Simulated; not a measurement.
# CH3AlFNO: a spread of methods and bases, part 2 of 2

Gaussian basis; the settings change from run to run. Earlier steps stand in the parts before.

**7. LC-wPBE/6-31G***

Set apart from the defaults: atoms shaken by 0.08 Å, density fitting with def2-universal-jkfit.

Contents of in.yaml:

```yaml
crystal:
  periodic: [false, false, false]
  atoms:
    - {symbol: N, position_ang: [0.352462, -0.393625, 0.804762]}
    - {symbol: C, position_ang: [-0.029422, 0.889020, 0.710166]}
    - {symbol: F, position_ang: [0.013545, 1.750634, 1.561772]}
    - {symbol: O, position_ang: [-0.498649, 1.100816, -0.581235]}
    - {symbol: Al, position_ang: [-0.001066, -0.633289, -1.114542]}
    - {symbol: H, position_ang: [0.762107, -0.562542, 1.631757]}
    - {symbol: H, position_ang: [1.112678, -0.591706, -2.163531]}
    - {symbol: H, position_ang: [-1.445589, -1.491543, -1.259840]}
basis:
  gaussian: {orbitals: "6-31G*", fitting: {mean_field: def2-universal-jkfit}}
hamiltonian: {xc: {name: LC-wPBE}}
output: {forces: true}
```

On the command line:

```sh
$ dft run in.yaml --threads 2 --pin off --events-out ev --progress --plain --max-ram 4352MiB
```

What it wrote, cut to the lines that bear on the results:

```text
Functional definition: LC-wPBE
  name "LC-wPBE"
  cite "Vydrov & Scuseria, J. Chem. Phys. 125, 234109 (2006) doi:10.1063/1.2409292"
  cite "Heyd & Scuseria, J. Chem. Phys. 120, 7274 (2004) doi:10.1063/1.1668634"
  cite "Ernzerhof & Perdew, J. Chem. Phys. 109, 3313 (1998) doi:10.1063/1.476928"
  cite "Perdew, Burke & Ernzerhof, Phys. Rev. Lett. 77, 3865 (1996) doi:10.1103/PhysRevLett.77.3865"
  parent pbe
[...]
488 factors; integrals over basis functions are off by at most 1.0e-1 eV
488 factors; integrals over basis functions are off by at most 2.0e-6 eV
[...]
mean field -13929.98882517 eV, -511.9176472395 hartree, gradient 2.2e-5 eV, S^2 0.000000; 0 other end points of the search recorded, 0 dependent functions left out
[...]
reference -13929.98882518 eV, -511.9176472397 hartree; 23, 23 occupied and 62, 62 virtual orbitals, 488 factors
Total energy: -13929.98882518 eV, -511.9176472397 hartree
Atom 0 at     0.352462    -0.393625     0.804762 Å, force    -1.625988     3.610289    -2.311765 eV/Å
Atom 1 at    -0.029422     0.889020     0.710166 Å, force    -1.463937    -6.204391    -9.622427 eV/Å
Atom 2 at     0.013545     1.750634     1.561772 Å, force     0.055126     3.593911     3.431814 eV/Å
Atom 3 at    -0.498649     1.100816    -0.581235 Å, force     1.426975     0.793412     4.594437 eV/Å
Atom 4 at    -0.001066    -0.633289    -1.114542 Å, force    -2.283878    -0.362938     0.528446 eV/Å
Atom 5 at     0.762107    -0.562542     1.631757 Å, force     2.014499    -1.650190     3.744304 eV/Å
Atom 6 at     1.112678    -0.591706    -2.163531 Å, force     0.771107    -0.125083    -0.361489 eV/Å
Atom 7 at    -1.445589    -1.491543    -1.259840 Å, force     1.106095     0.344988    -0.003320 eV/Å
Dipole moment:     0.398490     0.073183     0.746515 e Å
```

It took 1.6 s on 2 threads of Arm Neoverse V1, shared host.

Largest force 11.542 eV/Å, dipole 4.08 D.

**8. MP2/def2-mTZVP**

Set apart from the defaults: charge -1, multiplicity 2, atoms shaken by 0.15 Å.

Contents of in.yaml:

```yaml
crystal:
  periodic: [false, false, false]
  atoms:
    - {symbol: N, position_ang: [0.592663, -0.336992, 0.893110]}
    - {symbol: C, position_ang: [-0.196947, 0.800464, 0.543182]}
    - {symbol: F, position_ang: [-0.102271, 1.607659, 1.456531]}
    - {symbol: O, position_ang: [-0.363791, 1.071029, -0.524877]}
    - {symbol: Al, position_ang: [0.067671, -0.503132, -1.015942]}
    - {symbol: H, position_ang: [1.085006, -0.785220, 1.765292]}
    - {symbol: H, position_ang: [1.242180, -0.675109, -2.149102]}
    - {symbol: H, position_ang: [-1.349218, -1.848197, -1.223734]}
basis:
  gaussian: {orbitals: def2-mTZVP}
total_charge: -1
magnetization: {spin_polarized: true, initial_magnetization: 1}
hamiltonian: {xc: {name: HF}}
correlation: {method: mp2}
output: {forces: true}
```

The command is unchanged.

What it wrote, cut to the lines that bear on the results:

```text
Functional definition: HF
  name "HF"
  cite "Fock, Z. Phys. 61, 126 (1930) doi:10.1007/BF01340294"
  parent pbe
[...]
986 factors; integrals over basis functions are off by at most 1.0e-3 eV
[...]
mean field -13884.67780453 eV, -510.2524979438 hartree, gradient 1.8e-6 eV, S^2 0.761932; 3 other end points of the search recorded, 0 dependent functions left out
9 core orbitals not correlated: weight in the atoms' cores, before any rotation towards them, 1.000 or more for the frozen orbitals, at most 0.000 for the correlated occupied ones
reference -13884.67780453 eV, -510.2524979438 hartree; 15, 14 occupied and 88, 89 virtual orbitals, 986 factors
second order -20.04294430 eV of doubles, -0.00000000 eV of singles
[...]
Total energy: -13904.72074882 eV, -510.9890625610 hartree
Atom 0 at     0.592663    -0.336992     0.893110 Å, force     1.525907    -2.575219    -2.776030 eV/Å
Atom 1 at    -0.196947     0.800464     0.543182 Å, force    -0.245962   -11.224910    17.443091 eV/Å
Atom 2 at    -0.102271     1.607659     1.456531 Å, force     0.748345     8.485081     6.484225 eV/Å
Atom 3 at    -0.363791     1.071029    -0.524877 Å, force    -2.070435     7.094563   -18.553410 eV/Å
Atom 4 at     0.067671    -0.503132    -1.015942 Å, force     0.981641    -5.548113    -0.520315 eV/Å
Atom 5 at     1.085006    -0.785220     1.765292 Å, force    -1.764121     2.067816    -1.998523 eV/Å
Atom 6 at     1.242180    -0.675109    -2.149102 Å, force    -0.510047     0.090388    -0.058473 eV/Å
Atom 7 at    -1.349218    -1.848197    -1.223734 Å, force     1.334672     1.610394    -0.020565 eV/Å
Dipole moment:     0.154735     0.532818     0.408959 e Å
```

Run time: 7 s. Hardware: 2 threads of Arm Neoverse V1, shared host.

Largest force 20.744 eV/Å, ⟨S²⟩ 0.762.

**9. PBE/def2-SVP**

This run has D4 dispersion, high accuracy.

Contents of in.yaml:

```yaml
crystal:
  periodic: [false, false, false]
  atoms:
    - {symbol: N, position_ang: [0.407654, -0.352386, 0.799801]}
    - {symbol: C, position_ang: [-0.112448, 0.828950, 0.668519]}
    - {symbol: F, position_ang: [-0.155892, 1.702846, 1.643912]}
    - {symbol: O, position_ang: [-0.591930, 1.133480, -0.453188]}
    - {symbol: Al, position_ang: [-0.076701, -0.624209, -1.070284]}
    - {symbol: H, position_ang: [0.804094, -0.641358, 1.677854]}
    - {symbol: H, position_ang: [1.153886, -0.548164, -2.057000]}
    - {symbol: H, position_ang: [-1.336564, -1.556059, -1.265614]}
basis:
  gaussian: {orbitals: def2-SVP}
hamiltonian: {xc: {name: PBE}, dispersion: d4}
accuracy: high
output: {forces: true}
```

Launched as before.

What it wrote, cut to the lines that bear on the results:

```text
Functional definition: PBE
  name "PBE"
  cite "Perdew, Burke & Ernzerhof, Phys. Rev. Lett. 77, 3865 (1996) doi:10.1103/PhysRevLett.77.3865"
  parent pbe
[...]
2002 factors; integrals over basis functions are off by at most 3.6e-9 eV
[...]
mean field -13919.25973010 eV, -511.5233602679 hartree, gradient 1.6e-8 eV, S^2 0.000000; 0 other end points of the search recorded, 0 dependent functions left out
[...]
reference -13919.25973375 eV, -511.5233604021 hartree; 23, 23 occupied and 66, 66 virtual orbitals, 2002 factors
Total energy: -13919.41170483 eV, -511.5289452364 hartree
Atom 0 at     0.407654    -0.352386     0.799801 Å, force     0.283850    -0.768952    -0.081548 eV/Å
Atom 1 at    -0.112448     0.828950     0.668519 Å, force    -0.030788     0.293240     0.260679 eV/Å
Atom 2 at    -0.155892     1.702846     1.643912 Å, force    -0.020406     0.541178     0.628904 eV/Å
Atom 3 at    -0.591930     1.133480    -0.453188 Å, force    -0.534024     0.589254    -0.922354 eV/Å
Atom 4 at    -0.076701    -0.624209    -1.070284 Å, force     0.030429    -0.308149    -0.297872 eV/Å
Atom 5 at     0.804094    -0.641358     1.677854 Å, force     0.277811    -0.258207     0.546641 eV/Å
Atom 6 at     1.153886    -0.548164    -2.057000 Å, force     0.151553     0.018534    -0.116544 eV/Å
Atom 7 at    -1.336564    -1.556059    -1.265614 Å, force    -0.158424    -0.106897    -0.017907 eV/Å
Dipole moment:     0.206505    -0.118826     0.498394 e Å
```

It took 4.5 s on 2 threads of Arm Neoverse V1, shared host.

Largest force 1.218 eV/Å, dipole 2.65 D.

**10. wB97M-V/def2-SVP**

Set apart from the defaults: multiplicity 3, atoms shaken by 0.08 Å, finite nuclei.

Contents of in.yaml:

```yaml
crystal:
  periodic: [false, false, false]
  atoms:
    - {symbol: N, position_ang: [0.445550, -0.314746, 0.798879]}
    - {symbol: C, position_ang: [-0.119900, 0.961869, 0.559561]}
    - {symbol: F, position_ang: [-0.180400, 1.678099, 1.677085]}
    - {symbol: O, position_ang: [-0.595324, 1.142264, -0.346076]}
    - {symbol: Al, position_ang: [0.026086, -0.599712, -1.232876]}
    - {symbol: H, position_ang: [0.652255, -0.543320, 1.739201]}
    - {symbol: H, position_ang: [1.189225, -0.606331, -2.081357]}
    - {symbol: H, position_ang: [-1.198556, -1.592099, -1.106767]}
basis:
  gaussian: {orbitals: def2-SVP, nuclear_model: gaussian}
magnetization: {spin_polarized: true, initial_magnetization: 2}
hamiltonian: {xc: {name: wB97M-V}}
```

Launched as before.

What it wrote, cut to the lines that bear on the results:

```text
Functional definition: wB97M-V
  name "wB97M-V"
  cite "Mardirossian & Head-Gordon, J. Chem. Phys. 144, 214110 (2016) doi:10.1063/1.4952647"
  cite "Becke, J. Chem. Phys. 107, 8554 (1997) doi:10.1063/1.475007"
  cite "Vydrov & Van Voorhis, J. Chem. Phys. 133, 244103 (2010) doi:10.1063/1.3521275"
  # Of w^i u^j: cxij and so on, Table III.
[...]
  gx(w, u) = 1 - cx + cx01*u + cx10*w
  gss(w, u) = css00 + css04*u^4 + css10*w + css20*w^2 + css43*w^4*u^3
  gos(w, u) = cos00 + cos10*w + (cos20 + cos21*u)*w^2 + (cos60 + cos61*u)*w^6
[...]
      + integral(e_c_pw_mod_opposite_spin*gos(b97_w_opposite, b97_u_opposite)) + vv10(b, c)
858 factors; integrals over basis functions are off by at most 1.1e-3 eV
229 factors; integrals over basis functions are off by at most 7.9e-6 eV
[...]
mean field -13919.00318274 eV, -511.5139323267 hartree, gradient 2.2e-5 eV, S^2 2.007608; 6 other end points of the search recorded, 0 dependent functions left out
reference -13919.00322349 eV, -511.5139338239 hartree; 24, 22 occupied and 65, 67 virtual orbitals, 858 factors
Total energy: -13919.00322349 eV, -511.5139338239 hartree
```

Wall time 22 s (2 threads of Arm Neoverse V1, shared host).

⟨S²⟩ 2.008.

**11. The runs in one table**

```csv
level,charge,multiplicity,geometry,functions,energy (eV),time
r2SCAN50/6-31++G**,0,1,relaxed,117,-13931.822,6 s
HSE06/x2c-TZVPPall,0,1,relaxed,208,-13947.552,4.3 s
BHLYP/aug-cc-pVDZ,0,3,shaken,146,-13928.651,36 s
BLYP/def2-TZVP,0,1,relaxed,179,-13940.870,2 s
B3LYP/pcseg-2,0,1,shaken,196,-13942.539,5.5 s
LC-wPBE/6-31G*,0,1,shaken,85,-13929.989,1.6 s
MP2/def2-mTZVP,-1,2,shaken,112,-13904.721,7 s
PBE/def2-SVP,0,1,relaxed,89,-13919.412,4.5 s
wB97M-V/def2-SVP,0,3,shaken,89,-13919.003,22 s
```

**12. Summary of results**

The summary covers parts 1 to 2.

| quantity | value |
| --- | --- |
| runs | 9 |
| quickest | LC-wPBE/6-31G*, 1.6 s |
| slowest | BHLYP/aug-cc-pVDZ, 36 s |
| spread of total energies, same state and geometry | 28.1 eV |
| dipole, same state and geometry | 2.55 to 2.70 D |

**Reading.** BHLYP/aug-cc-pVDZ took 23 times as long as LC-wPBE/6-31G*. The jobs differ in tasks and options as well as level. Total energies at one charge and spin differ by 28 eV between levels, so only differences within one level mean anything. Some of these runs are scalar-relativistic and others not, which shifts the totals of all-electron atoms past neon by eV; core potentials, where a basis has them, take the core out of the total altogether. At the PBE0-D4/def2-TZVP geometry and in the same state, runs without warnings or point charges leave forces up to 1.42 eV/Å (BLYP/def2-TZVP), against 11.5 eV/Å where the atoms were moved. At that geometry and state the dipole changes by 6 % between the lowest and highest value.
